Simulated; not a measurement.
# AsH4− (triplet): correlated methods under varied settings

Aim: run AsH4− (triplet) at one geometry under a spread of methods and options, and see what each costs and gives.

Program: an electronic-structure code, Gaussian basis. Level of theory: the settings change from run to run. These are calculated values, not measurements.

25 further runs of the same task are left out: 2 for a known fault of the program, 6 that didn't finish, 17 set aside as unsound or not needed. Runs told in other sessions of the task aren't counted.

### 1 The geometry

The geometry is a PBE0/def2-TZVPD stationary point (not a proven minimum). No spin-orbit coupling is included. The filled d shell of As may be among the frozen orbitals whatever the setting's name suggests.

5 atoms, charge -1, spin multiplicity 3.

Atoms are counted from 1 here; the program's logs count them from 0.

Bond lengths: As1–H2 1.669 Å, As1–H3 1.669 Å, As1–H4 1.669 Å, As1–H5 1.669 Å. Angles: H2–As1–H3 93.8°, H2–As1–H4 93.8°, H2–As1–H5 150.3°, H3–As1–H4 150.3°, H3–As1–H5 93.8°, H4–As1–H5 93.8°.

As a file:

```xyz
5
charge -1, multiplicity 3
As    0.00000    0.00000    0.00000
H     0.27035    0.98080    1.32282
H    -0.95755   -1.06993    0.85045
H     0.15702    1.24839   -1.09626
H     0.53017   -1.15926   -1.07701
```

### 2 NEVPT2(4,3)/def2-mTZVP

in.yaml reads:

```yaml
crystal:
  periodic: [false, false, false]
  atoms:
    - {symbol: As, position_ang: [0.000000, 0.000000, 0.000000]}
    - {symbol: H, position_ang: [0.270354, 0.980803, 1.322816]}
    - {symbol: H, position_ang: [-0.957546, -1.069929, 0.850450]}
    - {symbol: H, position_ang: [0.157024, 1.248386, -1.096259]}
    - {symbol: H, position_ang: [0.530168, -1.159260, -1.077008]}
basis:
  gaussian: {orbitals: def2-mTZVP}
total_charge: -1
magnetization: {spin_polarized: false, initial_magnetization: 2}
correlation: {method: sc_nevpt2, electrons: outside_noble_gas, active_space: {window: {electrons: 4, orbitals: 3}, states: [{multiplicity: 3, weights: [0.5, 1, 0.5]}]}}
```

Command:

```sh
> dft run in.yaml --threads 1 --pin off --events-out ev --progress --plain --max-ram 2393MiB
```

Standard output:

```text
Functional definition: HF
  name "HF"
  cite "Fock, Z. Phys. 61, 126 (1930) doi:10.1007/BF01340294"
  parent pbe
  exchange = exact_x
  correlation = 0
779 factors; integrals over basis functions are off by at most 2.2e-7 eV
mean field evaluation 1: about -60852.4616 eV, gradient 1.6e1 eV
mean field evaluation 2: about -60852.4631 eV, gradient 1.6e1 eV
mean field evaluation 4: about -60853.4021 eV, gradient 1.5e0 eV
mean field evaluation 8: about -60853.4268 eV, gradient 4.7e-2 eV
mean field -60853.42682985 eV, -2236.3221880629 hartree, gradient 6.6e-7 eV, S^2 2.000000; 0 other end points of the search recorded, 0 dependent functions left out
reference -60853.42682985 eV, -2236.3221880629 hartree; 20, 18 occupied and 28, 30 virtual orbitals, 779 factors
state -60853.38411321 eV, -2236.3206182553 hartree
state -60848.95758675 eV, -2236.1579464083 hartree
state -60847.88265967 eV, -2236.1184435668 hartree
state -60853.38411321 eV, -2236.3206182553 hartree; corrected -60856.98015922 eV, -2236.4527705088 hartree
state -60848.95758675 eV, -2236.1579464083 hartree; corrected -60853.33493762 eV, -2236.3188110856 hartree
state -60847.88265967 eV, -2236.1184435668 hartree; corrected -60852.41793458 eV, -2236.2851118456 hartree
Total energy: -60854.01699226 eV, -2236.3438761314 hartree
```

Run time: 1.6 s. Hardware: 1 thread of Arm Neoverse V1, shared host.

From the report: 9 determinants; active occupations (of the averaged states) 1.50, 1.25, 1.25.

### 3 BCCD on UHF/def2-mTZVP

in.yaml, as its differences from that of step 2:

```diff
@@ -11,3 +11,4 @@
 total_charge: -1
-magnetization: {spin_polarized: false, initial_magnetization: 2}
-correlation: {method: sc_nevpt2, electrons: outside_noble_gas, active_space: {window: {electrons: 4, orbitals: 3}, states: [{multiplicity: 3, weights: [0.5, 1, 0.5]}]}}
+magnetization: {spin_polarized: true, initial_magnetization: 2}
+correlation: {method: bccd, electrons: valence}
+scf: {lower_state_search: off}
```

The command is unchanged.

Standard output, cut to the lines that bear on the results:

```text
Functional definition: HF
  name "HF"
  cite "Fock, Z. Phys. 61, 126 (1930) doi:10.1007/BF01340294"
  parent pbe
[...]
521 factors; integrals over basis functions are off by at most 3.9e-4 eV
[...]
mean field -60853.60945100 eV, -2236.3288992664 hartree, gradient 1.4e-6 eV, S^2 2.028549; 0 other end points of the search recorded, 0 dependent functions left out
9 core orbitals not correlated: weight in the atoms' cores, before any rotation towards them, 1.000 or more for the frozen orbitals, at most 0.000 for the correlated occupied ones
reference -60853.60945100 eV, -2236.3288992664 hartree; 11, 9 occupied and 28, 30 virtual orbitals, 521 factors
second order -6.25498281 eV of doubles, -0.00000000 eV of singles
cycle   1  -6.51744524 eV  change   -2.6e-1 eV  update   8.3e-2
[...]
cycle  10  -6.88823645 eV  change    1.3e-5 eV  update   1.7e-5
Total energy: -60860.49768745 eV, -2236.5820372869 hartree
Checks for a lower state left out: stability, starts, cluster_reference, orbital_swaps, neighbouring_geometries, increment
```

Wall time 1.5 s (1 thread of Arm Neoverse V1, shared host).

From the report: ⟨S²⟩ of the determinant 2.029 (pure triplet: 2.00); correlation -6.8882 eV; largest double amplitude 0.05.

### 4 CCSD on ROHF/def2-SVPD

in.yaml, as its differences from that of step 3:

```diff
@@ -9,6 +9,6 @@
 basis:
-  gaussian: {orbitals: def2-mTZVP}
+  gaussian: {orbitals: def2-SVPD}
 total_charge: -1
-magnetization: {spin_polarized: true, initial_magnetization: 2}
-correlation: {method: bccd, electrons: valence}
-scf: {lower_state_search: off}
+magnetization: {spin_polarized: false, initial_magnetization: 2}
+correlation: {method: ccsd, electrons: outside_noble_gas}
+output: {forces: true}
```

Same command.

Standard output, cut to the lines that bear on the results:

```text
Functional definition: HF
  name "HF"
  cite "Fock, Z. Phys. 61, 126 (1930) doi:10.1007/BF01340294"
  parent pbe
[...]
678 factors; integrals over basis functions are off by at most 8.1e-4 eV
[...]
mean field -60846.25848928 eV, -2236.0587564058 hartree, gradient 3.2e-6 eV, S^2 2.000000; 1 other end points of the search recorded, 0 dependent functions left out
determinant -60846.25848928 eV, -2236.0587564058 hartree, with singles and doubles -60851.78336535 eV, -2236.2617918563 hartree
determinant -60843.20608497 eV, -2235.9465826162 hartree, with singles and doubles -60848.53240355 eV, -2236.1423212137 hartree
14 core orbitals not correlated: weight in the atoms' cores, before any rotation towards them, 1.000 or more for the frozen orbitals, at most 0.000 for the correlated occupied ones
reference -60846.25848928 eV, -2236.0587564058 hartree; 6, 4 occupied and 50, 52 virtual orbitals, 678 factors
second order -4.49716436 eV of doubles, -0.11114789 eV of singles
cycle   1  -5.47853175 eV  change   -2.2e-1 eV  update   2.0e-2
[...]
cycle  10  -5.48905650 eV  change   -2.5e-7 eV  update   1.3e-6
[...]
Total energy: -60851.74754578 eV, -2236.2604755116 hartree
Atom 0 at     0.000000     0.000000     0.000000 Å, force     0.000000    -0.000000     0.000000 eV/Å
Atom 1 at     0.270354     0.980803     1.322816 Å, force    -0.031527     0.082152     0.079783 eV/Å
Atom 2 at    -0.957546    -1.069929     0.850450 Å, force    -0.018061    -0.088584     0.077040 eV/Å
Atom 3 at     0.157024     1.248386    -1.096259 Å, force     0.062367     0.078707    -0.063436 eV/Å
Atom 4 at     0.530168    -1.159260    -1.077008 Å, force    -0.012779    -0.072275    -0.093388 eV/Å
Dipole moment:    -0.000000     0.000000    -0.000000 e Å
```

Wall time 11 s (1 thread of Arm Neoverse V1, shared host).

From the report: correlation -5.4891 eV; T1 0.029; largest double amplitude 0.03.

### 5 CCSD(T) on UHF/def2-SVPD

in.yaml, as its differences from that of step 4:

```diff
@@ -11,4 +11,4 @@
 total_charge: -1
-magnetization: {spin_polarized: false, initial_magnetization: 2}
-correlation: {method: ccsd, electrons: outside_noble_gas}
+magnetization: {spin_polarized: true, initial_magnetization: 2}
+correlation: {method: ccsd_t, electrons: outside_noble_gas}
 output: {forces: true}
```

The command is unchanged.

Standard output, cut to the lines that bear on the results:

```text
Functional definition: HF
  name "HF"
  cite "Fock, Z. Phys. 61, 126 (1930) doi:10.1007/BF01340294"
  parent pbe
[...]
678 factors; integrals over basis functions are off by at most 8.1e-4 eV
[...]
mean field -60846.47666680 eV, -2236.0667742816 hartree, gradient 4.3e-6 eV, S^2 2.034782; 1 other end points of the search recorded, 0 dependent functions left out
determinant -60846.47666680 eV, -2236.0667742816 hartree, with singles and doubles -60851.78225811 eV, -2236.2617511663 hartree
determinant -60843.27295623 eV, -2235.9490400899 hartree, with singles and doubles -60848.53383717 eV, -2236.1423738983 hartree
14 core orbitals not correlated: weight in the atoms' cores, before any rotation towards them, 1.000 or more for the frozen orbitals, at most 0.000 for the correlated occupied ones
reference -60846.47666680 eV, -2236.0667742816 hartree; 6, 4 occupied and 50, 52 virtual orbitals, 678 factors
second order -4.33451830 eV of doubles, -0.00000000 eV of singles
cycle   1  -5.26669447 eV  change   -2.1e-1 eV  update   2.1e-2
[...]
cycle  11  -5.27868911 eV  change    2.3e-7 eV  update   7.4e-7
perturbative correction -0.18779207 eV, -0.0069012313 hartree
[...]
Total energy: -60851.94314797 eV, -2236.2676637596 hartree
Atom 0 at     0.000000     0.000000     0.000000 Å, force     0.000000    -0.000000     0.000000 eV/Å
Atom 1 at     0.270354     0.980803     1.322816 Å, force    -0.020550     0.096870     0.103596 eV/Å
Atom 2 at    -0.957546    -1.069929     0.850450 Å, force    -0.040369    -0.104772     0.089061 eV/Å
Atom 3 at     0.157024     1.248386    -1.096259 Å, force     0.058437     0.100744    -0.083513 eV/Å
Atom 4 at     0.530168    -1.159260    -1.077008 Å, force     0.002482    -0.092842    -0.109144 eV/Å
Dipole moment:    -0.000000     0.000000    -0.000000 e Å
```

It took 13 s on 1 thread of Arm Neoverse V1, shared host; peak memory 0.3 GiB.

From the report: ⟨S²⟩ of the determinant 2.035 (pure triplet: 2.00); correlation -5.4665 eV; T1 0.024; largest double amplitude 0.03.

### 6 The runs in one table

```
                                          level         correlated  functions  energy (eV)   time
NEVPT2(4,3)/def2-mTZVP (mean of several states)  outside noble gas         48  -60854.0170  1.6 s
                         BCCD on UHF/def2-mTZVP            valence         48  -60860.4977  1.5 s
                         CCSD on ROHF/def2-SVPD  outside noble gas         70  -60851.7475   11 s
                       CCSD(T) on UHF/def2-SVPD  outside noble gas         70  -60851.9431   13 s
```

### 7 Outcome

| quantity | value |
| --- | --- |
| runs | 4 |
| quickest | BCCD on UHF/def2-mTZVP, 1.5 s |
| slowest | CCSD(T) on UHF/def2-SVPD, 13 s |

**Reading.** Total energies in different bases, with other cores or another treatment of relativity can't be set against each other. «valence» and «outside noble gas» are the program's key words; the logs give how many orbitals each freezes, and for Ga to Kr the 3d shell needn't follow the word's plain sense. CCSD(T) on UHF/def2-SVPD took 9 times as long as BCCD on UHF/def2-mTZVP; the jobs differ in more than the method.
